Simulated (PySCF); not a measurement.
**TMS-CBrF2: NMR shifts**

Aim: predict the NMR shifts of TMS-CBrF2 (`C[Si](C)(C)C(F)(F)Br`).

The runs use PySCF 2.14.0, with density-fitted response routines of our own; the level of theory stands in each step. All values are computed, except where a source is named. Atoms count from 0, in the outputs and in this text.

### Step 1. Starting geometry

17 atoms, charge 0, multiplicity 1; geometry from: GFN2-xTB.

Bonds of the start (Å): C0–Si1 1.90, Si1–C2 1.90, Si1–C3 1.90, Si1–C4 1.97, C4–F5 1.35, C4–F6 1.35, C4–Br7 1.98, C0–H8 1.09, C0–H9 1.09, C0–H10 1.09, C2–H11 1.09, C2–H12 1.09, C2–H13 1.09, C3–H14 1.09, C3–H15 1.09, C3–H16 1.09.

### Step 2. NMR shieldings: PBE0/pcSseg-1

The job: settings as JSON, then the geometry in Å.

```
{"job": {"kind": "nmr", "xc": "PBE0", "basis": "pcSseg-1"}, "charge": 0, "multiplicity": 1}
C     -0.870563     1.541801    -0.793736
Si    -0.183186    -0.021286     0.034133
C     -0.516704    -1.619234    -0.933526
C     -0.556022    -0.145316     1.892094
C      1.770715     0.199835    -0.027258
F      2.424232    -0.835534     0.538308
F      2.185972     1.298311     0.635933
Br     2.450399     0.361546    -1.883926
H     -0.567883     1.604470    -1.835782
H     -1.955368     1.552154    -0.764966
H     -0.520729     2.442837    -0.296394
H     -0.222462    -1.520439    -1.975140
H     -1.571593    -1.873322    -0.912944
H      0.032335    -2.459754    -0.516651
H     -0.046206    -0.991610     2.345034
H     -0.239815     0.749336     2.422149
H     -1.620120    -0.271767     2.062763
```

With the program's defaults for keys left out, this is: GIAO PBE0/pcSseg-1 NMR shielding, non-relativistic, gas phase.

What will the session give for the following? 13C shifts against TMS (PBE0/pcSseg-1, means over atoms taken as alike); 1H shifts against TMS (PBE0/pcSseg-1, means over atoms taken as alike); 29Si shifts against TMS (PBE0/pcSseg-1); 19F shifts against CFCl3 (PBE0/pcSseg-1, means over atoms taken as alike); 79Br shifts against HBr (PBE0/pcSseg-1). Wanted: 13C shifts against TMS; 1H shifts against TMS; 29Si shifts against TMS; 19F shifts against CFCl3; 79Br shifts against HBr.

The runs gave:

| quantity | value |
| --- | --- |
| 13C shifts against TMS (PBE0/pcSseg-1, means over atoms taken as alike) | 155.7, -3.6 ppm |
| 1H shifts against TMS (PBE0/pcSseg-1, means over atoms taken as alike) | 0.36 ppm |
| 29Si shifts against TMS (PBE0/pcSseg-1) | 12.3 ppm |
| 19F shifts against CFCl3 (PBE0/pcSseg-1, means over atoms taken as alike) | -65.9 ppm |
| 79Br shifts against HBr (PBE0/pcSseg-1) | 787 ppm |
| measured, and computed on the same scale | F5 δ -58.0, -65.9 ppm |

What this shows: C4 stands next to heavy halogen, whose spin-orbit shielding this run leaves out, so the computed shift lies too far downfield, most of all for carbon beside Br or I. At PBE0/pcSseg-1: The largest span, 1827 ppm, is at Br7, where the paramagnetic term is -1289 ppm. The one measured 19F shift is missed by -7.9 ppm (computed less measured, unscaled). Vibration, temperature and solvent are missing from the calculation, and it holds one conformer, so part of the miss against the measured shifts is not the functional's. Beside Br or I the missing spin-orbit coupling can be the larger part. Spin-orbit coupling is left out, which matters for shieldings and couplings at and beside the heavy atoms.

**Sources of the measured values.**

G. Saielli, R. Bini, A. Bagno, Computational 19F NMR. 2. Organic compounds, RSC Adv. 2014, ESI (exp. from Berger-Braun-Kalinowski 1994 and Everett 1995) reports: 19F shift of F5, F6 against CFCl3 (phase not stated) -58 ppm.

The PBE0/pcSseg-1 NMR shielding run behind this (17 atoms in its input) needed 37 s of wall time on one thread (processor not recorded).
